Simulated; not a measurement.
# GaB (triplet): PBE, BLYP, r2SCAN, B97M-V, PBE0, B3LYP over vertical spin and charge gaps, def2-QZVPP

How well do these functionals follow the top wave-function level for GaB (triplet) over vertical spin and charge gaps?

Computed with an electronic-structure code, Gaussian basis. Level: def2-QZVPP, all electrons in the functionals.

To be run: PBE, BLYP, r2SCAN, B97M-V, PBE0, B3LYP, at charge 0, triplet; charge 0, singlet; charge 0, quintet; charge 1, doublet; charge 1, quartet.

10 further runs of the same task are left out: 10 set aside as unsound or not needed. Runs told in other sessions of the task aren't counted.

**1. The system**

The geometry is a PBE0/def2-TZVP stationary point (not a proven minimum). No spin-orbit coupling is included. The filled d shell of Ga may be among the frozen orbitals whatever the setting's name suggests.

2 atoms, charge 0, spin multiplicity 3.

Atoms are counted from 1 here; the program's logs count them from 0.

Bond lengths: B1–Ga2 2.033 Å.

No dispersion term is added; B97M-V holds VV10 nonlocal correlation. B3LYP takes the VWN-RPA correlation.

The geometry shown and the zero of energy belong to the point charge 0, triplet. The yardstick, RCCSD(T), and other wave-function levels (R restricted, U unrestricted, valence and pair active spaces) come from earlier runs.

**2. PBE, charge 0, triplet**

File in.yaml:

```yaml
crystal:
  periodic: [false, false, false]
  atoms:
    - {symbol: B, position_ang: [0.000000, 0.000000, 0.000000]}
    - {symbol: Ga, position_ang: [0.000000, 0.000000, 2.033200]}
basis:
  gaussian: {orbitals: "def2-QZVPP.json"}
magnetization: {spin_polarized: true, initial_magnetization: 2}
hamiltonian: {xc: {name: PBE}}
output: {orbitals: {seedname: orbitals}}
```

Started as:

```console
$ dft run in.yaml --threads 1 --pin off --events-out ev --progress --plain --max-ram 2393MiB
```

The log of the run, cut to the lines that bear on the results:

```text
Functional definition: PBE
  name "PBE"
  cite "Perdew, Burke & Ernzerhof, Phys. Rev. Lett. 77, 3865 (1996) doi:10.1103/PhysRevLett.77.3865"
  parent pbe
[...]
702 factors; their error is unknown
[...]
mean field -53041.96365558 eV, -1949.2562112082 hartree, gradient 2.8e-6 eV, S^2 2.014191; 6 other end points of the search recorded, 0 dependent functions left out
reference -53041.96369259 eV, -1949.2562125684 hartree; 19, 17 occupied and 127, 129 virtual orbitals, 702 factors
Total energy: -53041.96369259 eV, -1949.2562125684 hartree
```

It took 9.5 s on 1 thread of Arm Neoverse V2, shared host.

From the report: ⟨S²⟩ of the determinant 2.014 (pure triplet: 2.00).

**3. PBE, charge 0, singlet**

in.yaml: that of step 2 with these lines changed.

```diff
@@ -7,3 +7,3 @@
   gaussian: {orbitals: "def2-QZVPP.json"}
-magnetization: {spin_polarized: true, initial_magnetization: 2}
+magnetization: {spin_polarized: true, initial_magnetization: 0}
 hamiltonian: {xc: {name: PBE}}
```

Launched as before.

The log of the run, cut to the lines that bear on the results:

```text
Functional definition: PBE
  name "PBE"
  cite "Perdew, Burke & Ernzerhof, Phys. Rev. Lett. 77, 3865 (1996) doi:10.1103/PhysRevLett.77.3865"
  parent pbe
[...]
702 factors; their error is unknown
[...]
mean field -53041.77795466 eV, -1949.2493868255 hartree, gradient 5.5e-6 eV, S^2 1.006553; 15 other end points of the search recorded, 0 dependent functions left out
reference -53041.77798937 eV, -1949.2493881010 hartree; 18, 18 occupied and 128, 128 virtual orbitals, 702 factors
Total energy: -53041.77798937 eV, -1949.2493881010 hartree
```

Run time: 39 s. Hardware: 1 thread of Arm Neoverse V2, shared host; peak memory 0.28 GiB.

From the report: ⟨S²⟩ of the determinant 1.007 (pure singlet: 0.00). The determinant of PBE (⟨S²⟩ 1.01) is far from a pure spin state, so its energy mixes those of several spin states; that is harmless only where they are near-degenerate.

From charge 0, triplet: +0.186 eV.

**4. PBE, charge 0, quintet**

in.yaml: that of step 3 with these lines changed.

```diff
@@ -7,3 +7,3 @@
   gaussian: {orbitals: "def2-QZVPP.json"}
-magnetization: {spin_polarized: true, initial_magnetization: 0}
+magnetization: {spin_polarized: true, initial_magnetization: 4}
 hamiltonian: {xc: {name: PBE}}
```

Launched as before.

The log of the run, cut to the lines that bear on the results:

```text
Functional definition: PBE
  name "PBE"
  cite "Perdew, Burke & Ernzerhof, Phys. Rev. Lett. 77, 3865 (1996) doi:10.1103/PhysRevLett.77.3865"
  parent pbe
[...]
702 factors; their error is unknown
[...]
mean field -53040.50028795 eV, -1949.2024334399 hartree, gradient 3.0e-5 eV, S^2 6.002470; 0 other end points of the search recorded, 0 dependent functions left out
reference -53040.50032713 eV, -1949.2024348795 hartree; 20, 16 occupied and 126, 130 virtual orbitals, 702 factors
Total energy: -53040.50032713 eV, -1949.2024348795 hartree
```

It took 3.6 s on 1 thread of Arm Neoverse V2, shared host.

From the report: ⟨S²⟩ of the determinant 6.002 (pure quintet: 6.00).

From charge 0, triplet: +1.463 eV.

**5. PBE, charge 1, doublet**

in.yaml: that of step 4 with these lines changed.

```diff
@@ -7,3 +7,4 @@
   gaussian: {orbitals: "def2-QZVPP.json"}
-magnetization: {spin_polarized: true, initial_magnetization: 4}
+total_charge: 1
+magnetization: {spin_polarized: true, initial_magnetization: 1}
 hamiltonian: {xc: {name: PBE}}
```

The command is unchanged.

The log of the run, cut to the lines that bear on the results:

```text
Functional definition: PBE
  name "PBE"
  cite "Perdew, Burke & Ernzerhof, Phys. Rev. Lett. 77, 3865 (1996) doi:10.1103/PhysRevLett.77.3865"
  parent pbe
[...]
702 factors; their error is unknown
[...]
mean field -53034.07612386 eV, -1948.9663497639 hartree, gradient 4.7e-6 eV, S^2 0.762314; 9 other end points of the search recorded, 0 dependent functions left out
reference -53034.07616611 eV, -1948.9663513167 hartree; 18, 17 occupied and 128, 129 virtual orbitals, 702 factors
Total energy: -53034.07616611 eV, -1948.9663513167 hartree
```

Run time: 13 s. Hardware: 1 thread of Arm Neoverse V2, shared host.

From the report: ⟨S²⟩ of the determinant 0.762 (pure doublet: 0.75).

From charge 0, triplet: +7.888 eV.

**6. PBE, charge 1, quartet**

in.yaml: that of step 5 with these lines changed.

```diff
@@ -8,3 +8,3 @@
 total_charge: 1
-magnetization: {spin_polarized: true, initial_magnetization: 1}
+magnetization: {spin_polarized: true, initial_magnetization: 3}
 hamiltonian: {xc: {name: PBE}}
```

Launched as before.

The log of the run, cut to the lines that bear on the results:

```text
Functional definition: PBE
  name "PBE"
  cite "Perdew, Burke & Ernzerhof, Phys. Rev. Lett. 77, 3865 (1996) doi:10.1103/PhysRevLett.77.3865"
  parent pbe
[...]
702 factors; their error is unknown
[...]
mean field -53032.38427593 eV, -1948.9041754994 hartree, gradient 8.4e-6 eV, S^2 3.756224; 9 other end points of the search recorded, 0 dependent functions left out
reference -53032.38432528 eV, -1948.9041773128 hartree; 19, 16 occupied and 127, 130 virtual orbitals, 702 factors
Total energy: -53032.38432528 eV, -1948.9041773128 hartree
```

Wall time 21 s (1 thread of Arm Neoverse V2, shared host); peak memory 0.25 GiB.

From the report: ⟨S²⟩ of the determinant 3.756 (pure quartet: 3.75).

From charge 0, triplet: +9.579 eV.

**7. BLYP, charge 0, triplet**

File in.yaml:

```yaml
crystal:
  periodic: [false, false, false]
  atoms:
    - {symbol: B, position_ang: [0.000000, 0.000000, 0.000000]}
    - {symbol: Ga, position_ang: [0.000000, 0.000000, 2.033200]}
basis:
  gaussian: {orbitals: "def2-QZVPP.json"}
magnetization: {spin_polarized: true, initial_magnetization: 2}
hamiltonian: {xc: {name: BLYP}}
```

The command is unchanged.

The log of the run, cut to the lines that bear on the results:

```text
Functional definition: BLYP
  name "BLYP"
  cite "Becke, Phys. Rev. A 38, 3098 (1988) doi:10.1103/PhysRevA.38.3098"
  cite "Lee, Yang & Parr, Phys. Rev. B 37, 785 (1988) doi:10.1103/PhysRevB.37.785"
[...]
702 factors; their error is unknown
[...]
mean field -53052.89625912 eV, -1949.6579769782 hartree, gradient 2.5e-6 eV, S^2 2.008649; 6 other end points of the search recorded, 0 dependent functions left out
reference -53052.89649667 eV, -1949.6579857078 hartree; 19, 17 occupied and 127, 129 virtual orbitals, 702 factors
Total energy: -53052.89649667 eV, -1949.6579857078 hartree
```

Wall time 13 s (1 thread of Arm Neoverse V2, shared host); peak memory 0.26 GiB.

From the report: ⟨S²⟩ of the determinant 2.009 (pure triplet: 2.00).

**8. BLYP, charge 0, singlet**

in.yaml: that of step 7 with these lines changed.

```diff
@@ -7,3 +7,3 @@
   gaussian: {orbitals: "def2-QZVPP.json"}
-magnetization: {spin_polarized: true, initial_magnetization: 2}
+magnetization: {spin_polarized: true, initial_magnetization: 0}
 hamiltonian: {xc: {name: BLYP}}
```

The command is unchanged.

The log of the run, cut to the lines that bear on the results:

```text
Functional definition: BLYP
  name "BLYP"
  cite "Becke, Phys. Rev. A 38, 3098 (1988) doi:10.1103/PhysRevA.38.3098"
  cite "Lee, Yang & Parr, Phys. Rev. B 37, 785 (1988) doi:10.1103/PhysRevB.37.785"
[...]
702 factors; their error is unknown
[...]
mean field -53052.76600006 eV, -1949.6531900460 hartree, gradient 1.9e-6 eV, S^2 1.004858; 16 other end points of the search recorded, 0 dependent functions left out
reference -53052.76623590 eV, -1949.6531987127 hartree; 18, 18 occupied and 128, 128 virtual orbitals, 702 factors
Total energy: -53052.76623590 eV, -1949.6531987127 hartree
```

It took 46 s on 1 thread of Arm Neoverse V2, shared host; peak memory 0.28 GiB.

From the report: ⟨S²⟩ of the determinant 1.005 (pure singlet: 0.00). The determinant of BLYP (⟨S²⟩ 1.00) is far from a pure spin state, so its energy mixes those of several spin states; that is harmless only where they are near-degenerate.

From charge 0, triplet: +0.130 eV.

**9. BLYP, charge 0, quintet**

in.yaml: that of step 8 with these lines changed.

```diff
@@ -7,3 +7,3 @@
   gaussian: {orbitals: "def2-QZVPP.json"}
-magnetization: {spin_polarized: true, initial_magnetization: 0}
+magnetization: {spin_polarized: true, initial_magnetization: 4}
 hamiltonian: {xc: {name: BLYP}}
```

Same command.

The log of the run, cut to the lines that bear on the results:

```text
Functional definition: BLYP
  name "BLYP"
  cite "Becke, Phys. Rev. A 38, 3098 (1988) doi:10.1103/PhysRevA.38.3098"
  cite "Lee, Yang & Parr, Phys. Rev. B 37, 785 (1988) doi:10.1103/PhysRevB.37.785"
[...]
702 factors; their error is unknown
[...]
mean field -53051.10559719 eV, -1949.5921713660 hartree, gradient 3.0e-5 eV, S^2 6.002184; 0 other end points of the search recorded, 0 dependent functions left out
reference -53051.10583478 eV, -1949.5921800971 hartree; 20, 16 occupied and 126, 130 virtual orbitals, 702 factors
Total energy: -53051.10583478 eV, -1949.5921800971 hartree
```

It took 3.3 s on 1 thread of Arm Neoverse V2, shared host.

From the report: ⟨S²⟩ of the determinant 6.002 (pure quintet: 6.00).

From charge 0, triplet: +1.791 eV.

**10. BLYP, charge 1, doublet**

in.yaml: that of step 9 with these lines changed.

```diff
@@ -7,3 +7,4 @@
   gaussian: {orbitals: "def2-QZVPP.json"}
-magnetization: {spin_polarized: true, initial_magnetization: 4}
+total_charge: 1
+magnetization: {spin_polarized: true, initial_magnetization: 1}
 hamiltonian: {xc: {name: BLYP}}
```

Launched as before.

The log of the run, cut to the lines that bear on the results:

```text
Functional definition: BLYP
  name "BLYP"
  cite "Becke, Phys. Rev. A 38, 3098 (1988) doi:10.1103/PhysRevA.38.3098"
  cite "Lee, Yang & Parr, Phys. Rev. B 37, 785 (1988) doi:10.1103/PhysRevB.37.785"
[...]
702 factors; their error is unknown
[...]
mean field -53045.23169216 eV, -1949.3763093374 hartree, gradient 1.6e-5 eV, S^2 0.758123; 9 other end points of the search recorded, 0 dependent functions left out
reference -53045.23196088 eV, -1949.3763192127 hartree; 18, 17 occupied and 128, 129 virtual orbitals, 702 factors
Total energy: -53045.23196088 eV, -1949.3763192127 hartree
```

Run time: 17 s. Hardware: 1 thread of Arm Neoverse V2, shared host; peak memory 0.26 GiB.

From the report: ⟨S²⟩ of the determinant 0.758 (pure doublet: 0.75).

From charge 0, triplet: +7.665 eV.

**11. BLYP, charge 1, quartet**

in.yaml: that of step 10 with these lines changed.

```diff
@@ -8,3 +8,3 @@
 total_charge: 1
-magnetization: {spin_polarized: true, initial_magnetization: 1}
+magnetization: {spin_polarized: true, initial_magnetization: 3}
 hamiltonian: {xc: {name: BLYP}}
```

Launched as before.

The log of the run, cut to the lines that bear on the results:

```text
Functional definition: BLYP
  name "BLYP"
  cite "Becke, Phys. Rev. A 38, 3098 (1988) doi:10.1103/PhysRevA.38.3098"
  cite "Lee, Yang & Parr, Phys. Rev. B 37, 785 (1988) doi:10.1103/PhysRevB.37.785"
[...]
702 factors; their error is unknown
[...]
mean field -53043.30233113 eV, -1949.3054066272 hartree, gradient 2.3e-6 eV, S^2 3.752297; 7 other end points of the search recorded, 0 dependent functions left out
reference -53043.30260289 eV, -1949.3054166143 hartree; 19, 16 occupied and 127, 130 virtual orbitals, 702 factors
Total energy: -53043.30260289 eV, -1949.3054166143 hartree
```

Wall time 31 s (1 thread of Arm Neoverse V2, shared host); peak memory 0.25 GiB.

From the report: ⟨S²⟩ of the determinant 3.752 (pure quartet: 3.75).

From charge 0, triplet: +9.594 eV.

**12. r2SCAN, charge 0, triplet**

File in.yaml:

```yaml
crystal:
  periodic: [false, false, false]
  atoms:
    - {symbol: B, position_ang: [0.000000, 0.000000, 0.000000]}
    - {symbol: Ga, position_ang: [0.000000, 0.000000, 2.033200]}
basis:
  gaussian: {orbitals: "def2-QZVPP.json"}
magnetization: {spin_polarized: true, initial_magnetization: 2}
hamiltonian: {xc: {name: r2SCAN}}
```

The command is unchanged.

The log of the run, cut to the lines that bear on the results:

```text
Functional definition: r2SCAN
  name "r2SCAN"
  cite "Furness, Kaplan, Ning, Perdew & Sun, J. Phys. Chem. Lett. 11, 8208 (2020) doi:10.1021/acs.jpclett.0c02405"
  cite "Furness, Kaplan, Ning, Perdew & Sun, J. Phys. Chem. Lett. 11, 9248 (2020) doi:10.1021/acs.jpclett.0c03077"
  parent r2scan
[...]
702 factors; their error is unknown
[...]
mean field -53050.03861933 eV, -1949.5529606527 hartree, gradient 1.2e-5 eV, S^2 2.142582; 6 other end points of the search recorded, 0 dependent functions left out
reference -53050.03863877 eV, -1949.5529613672 hartree; 19, 17 occupied and 127, 129 virtual orbitals, 702 factors
Total energy: -53050.03863877 eV, -1949.5529613672 hartree
```

Wall time 41 s (1 thread of Arm Neoverse V2, shared host); peak memory 0.29 GiB.

From the report: ⟨S²⟩ of the determinant 2.143 (pure triplet: 2.00).

**13. r2SCAN, charge 0, singlet**

in.yaml: that of step 12 with these lines changed.

```diff
@@ -7,3 +7,3 @@
   gaussian: {orbitals: "def2-QZVPP.json"}
-magnetization: {spin_polarized: true, initial_magnetization: 2}
+magnetization: {spin_polarized: true, initial_magnetization: 0}
 hamiltonian: {xc: {name: r2SCAN}}
```

Same command.

The log of the run, cut to the lines that bear on the results:

```text
Functional definition: r2SCAN
  name "r2SCAN"
  cite "Furness, Kaplan, Ning, Perdew & Sun, J. Phys. Chem. Lett. 11, 8208 (2020) doi:10.1021/acs.jpclett.0c02405"
  cite "Furness, Kaplan, Ning, Perdew & Sun, J. Phys. Chem. Lett. 11, 9248 (2020) doi:10.1021/acs.jpclett.0c03077"
  parent r2scan
[...]
702 factors; their error is unknown
[...]
mean field -53049.84784467 eV, -1949.5459498134 hartree, gradient 6.4e-6 eV, S^2 1.015117; 13 other end points of the search recorded, 0 dependent functions left out
reference -53049.84786433 eV, -1949.5459505359 hartree; 18, 18 occupied and 128, 128 virtual orbitals, 702 factors
Total energy: -53049.84786433 eV, -1949.5459505359 hartree
```

Run time: 1.9 min. Hardware: 1 thread of Arm Neoverse V2, shared host; peak memory 0.33 GiB.

From the report: ⟨S²⟩ of the determinant 1.015 (pure singlet: 0.00). The determinant of r2SCAN (⟨S²⟩ 1.02) is far from a pure spin state, so its energy mixes those of several spin states; that is harmless only where they are near-degenerate.

From charge 0, triplet: +0.191 eV.

**14. r2SCAN, charge 0, quintet**

in.yaml: that of step 13 with these lines changed.

```diff
@@ -7,3 +7,3 @@
   gaussian: {orbitals: "def2-QZVPP.json"}
-magnetization: {spin_polarized: true, initial_magnetization: 0}
+magnetization: {spin_polarized: true, initial_magnetization: 4}
 hamiltonian: {xc: {name: r2SCAN}}
```

Launched as before.

The log of the run, cut to the lines that bear on the results:

```text
Functional definition: r2SCAN
  name "r2SCAN"
  cite "Furness, Kaplan, Ning, Perdew & Sun, J. Phys. Chem. Lett. 11, 8208 (2020) doi:10.1021/acs.jpclett.0c02405"
  cite "Furness, Kaplan, Ning, Perdew & Sun, J. Phys. Chem. Lett. 11, 9248 (2020) doi:10.1021/acs.jpclett.0c03077"
  parent r2scan
[...]
702 factors; their error is unknown
[...]
mean field -53048.90647400 eV, -1949.5113550792 hartree, gradient 6.0e-5 eV, S^2 6.005654; 0 other end points of the search recorded, 0 dependent functions left out
reference -53048.90649322 eV, -1949.5113557856 hartree; 20, 16 occupied and 126, 130 virtual orbitals, 702 factors
Total energy: -53048.90649322 eV, -1949.5113557856 hartree
```

Wall time 8 s (1 thread of Arm Neoverse V2, shared host).

From the report: ⟨S²⟩ of the determinant 6.006 (pure quintet: 6.00).

From charge 0, triplet: +1.132 eV.

**15. r2SCAN, charge 1, doublet**

in.yaml: that of step 14 with these lines changed.

```diff
@@ -7,3 +7,4 @@
   gaussian: {orbitals: "def2-QZVPP.json"}
-magnetization: {spin_polarized: true, initial_magnetization: 4}
+total_charge: 1
+magnetization: {spin_polarized: true, initial_magnetization: 1}
 hamiltonian: {xc: {name: r2SCAN}}
```

The command is unchanged.

The log of the run, cut to the lines that bear on the results:

```text
Functional definition: r2SCAN
  name "r2SCAN"
  cite "Furness, Kaplan, Ning, Perdew & Sun, J. Phys. Chem. Lett. 11, 8208 (2020) doi:10.1021/acs.jpclett.0c02405"
  cite "Furness, Kaplan, Ning, Perdew & Sun, J. Phys. Chem. Lett. 11, 9248 (2020) doi:10.1021/acs.jpclett.0c03077"
  parent r2scan
[...]
702 factors; their error is unknown
[...]
mean field -53042.05314317 eV, -1949.2594998164 hartree, gradient 1.1e-5 eV, S^2 0.960998; 9 other end points of the search recorded, 0 dependent functions left out
reference -53042.05315958 eV, -1949.2595004196 hartree; 18, 17 occupied and 128, 129 virtual orbitals, 702 factors
Total energy: -53042.05315958 eV, -1949.2595004196 hartree
```

It took 49 s on 1 thread of Arm Neoverse V2, shared host; peak memory 0.29 GiB.

From the report: ⟨S²⟩ of the determinant 0.961 (pure doublet: 0.75).

From charge 0, triplet: +7.985 eV.

**16. r2SCAN, charge 1, quartet**

in.yaml: that of step 15 with these lines changed.

```diff
@@ -8,3 +8,3 @@
 total_charge: 1
-magnetization: {spin_polarized: true, initial_magnetization: 1}
+magnetization: {spin_polarized: true, initial_magnetization: 3}
 hamiltonian: {xc: {name: r2SCAN}}
```

The command is unchanged.

The log of the run, cut to the lines that bear on the results:

```text
Functional definition: r2SCAN
  name "r2SCAN"
  cite "Furness, Kaplan, Ning, Perdew & Sun, J. Phys. Chem. Lett. 11, 8208 (2020) doi:10.1021/acs.jpclett.0c02405"
  cite "Furness, Kaplan, Ning, Perdew & Sun, J. Phys. Chem. Lett. 11, 9248 (2020) doi:10.1021/acs.jpclett.0c03077"
  parent r2scan
[...]
702 factors; their error is unknown
[...]
mean field -53040.75593918 eV, -1949.2118284491 hartree, gradient 1.3e-6 eV, S^2 3.756552; 7 other end points of the search recorded, 0 dependent functions left out
reference -53040.75595694 eV, -1949.2118291020 hartree; 19, 16 occupied and 127, 130 virtual orbitals, 702 factors
Total energy: -53040.75595694 eV, -1949.2118291020 hartree
```

Wall time 64 s (1 thread of Arm Neoverse V2, shared host); peak memory 0.29 GiB.

From the report: ⟨S²⟩ of the determinant 3.757 (pure quartet: 3.75).

From charge 0, triplet: +9.283 eV.

**17. B97M-V, charge 0, triplet**

File in.yaml:

```yaml
crystal:
  periodic: [false, false, false]
  atoms:
    - {symbol: B, position_ang: [0.000000, 0.000000, 0.000000]}
    - {symbol: Ga, position_ang: [0.000000, 0.000000, 2.033200]}
basis:
  gaussian: {orbitals: "def2-QZVPP.json"}
magnetization: {spin_polarized: true, initial_magnetization: 2}
hamiltonian: {xc: {name: B97M-V}}
```

Launched as before.

The log of the run, cut to the lines that bear on the results:

```text
Functional definition: B97M-V
  name "B97M-V"
  cite "Mardirossian & Head-Gordon, J. Chem. Phys. 142, 074111 (2015) doi:10.1063/1.4907719"
  cite "Becke, J. Chem. Phys. 107, 8554 (1997) doi:10.1063/1.475007"
  cite "Vydrov & Van Voorhis, J. Chem. Phys. 133, 244103 (2010) doi:10.1063/1.3521275"
  # Of w^i u^j: cxij and so on, Table III.
[...]
  gx(w, u) = cx00 + cx01*u + cx02*u^2 + (cx10 + cx11*u)*w
[...]
  gos(w, u) = cos00 + cos01*u + cos03*u^3 + cos10*w + cos32*w^3*u^2
[...]
      + integral(e_c_pw_mod_opposite_spin*gos(b97_w_opposite, b97_u_opposite)) + vv10(b, c)
702 factors; their error is unknown
[...]
mean field -53040.97170346 eV, -1949.2197576404 hartree, gradient 2.9e-6 eV, S^2 2.029145; 6 other end points of the search recorded, 0 dependent functions left out
reference -53040.97175631 eV, -1949.2197595826 hartree; 19, 17 occupied and 127, 129 virtual orbitals, 702 factors
Total energy: -53040.97175631 eV, -1949.2197595826 hartree
```

Wall time 33 s (1 thread of Arm Neoverse V2, shared host); peak memory 0.32 GiB.

From the report: ⟨S²⟩ of the determinant 2.029 (pure triplet: 2.00).

**18. B97M-V, charge 0, singlet**

in.yaml: that of step 17 with these lines changed.

```diff
@@ -7,3 +7,3 @@
   gaussian: {orbitals: "def2-QZVPP.json"}
-magnetization: {spin_polarized: true, initial_magnetization: 2}
+magnetization: {spin_polarized: true, initial_magnetization: 0}
 hamiltonian: {xc: {name: B97M-V}}
```

Same command.

The log of the run, cut to the lines that bear on the results:

```text
Functional definition: B97M-V
  name "B97M-V"
  cite "Mardirossian & Head-Gordon, J. Chem. Phys. 142, 074111 (2015) doi:10.1063/1.4907719"
  cite "Becke, J. Chem. Phys. 107, 8554 (1997) doi:10.1063/1.475007"
  cite "Vydrov & Van Voorhis, J. Chem. Phys. 133, 244103 (2010) doi:10.1063/1.3521275"
  # Of w^i u^j: cxij and so on, Table III.
[...]
  gx(w, u) = cx00 + cx01*u + cx02*u^2 + (cx10 + cx11*u)*w
[...]
  gos(w, u) = cos00 + cos01*u + cos03*u^3 + cos10*w + cos32*w^3*u^2
[...]
      + integral(e_c_pw_mod_opposite_spin*gos(b97_w_opposite, b97_u_opposite)) + vv10(b, c)
702 factors; their error is unknown
[...]
mean field -53040.63848885 eV, -1949.2075122292 hartree, gradient 2.4e-6 eV, S^2 1.004732; 14 other end points of the search recorded, 0 dependent functions left out
reference -53040.63853876 eV, -1949.2075140632 hartree; 18, 18 occupied and 128, 128 virtual orbitals, 702 factors
Total energy: -53040.63853876 eV, -1949.2075140632 hartree
```

It took 2.9 min on 1 thread of Arm Neoverse V2, shared host; peak memory 0.38 GiB.

From the report: ⟨S²⟩ of the determinant 1.005 (pure singlet: 0.00). The determinant of B97M-V (⟨S²⟩ 1.00) is far from a pure spin state, so its energy mixes those of several spin states; that is harmless only where they are near-degenerate.

From charge 0, triplet: +0.333 eV.

[end of part 1 of 2]
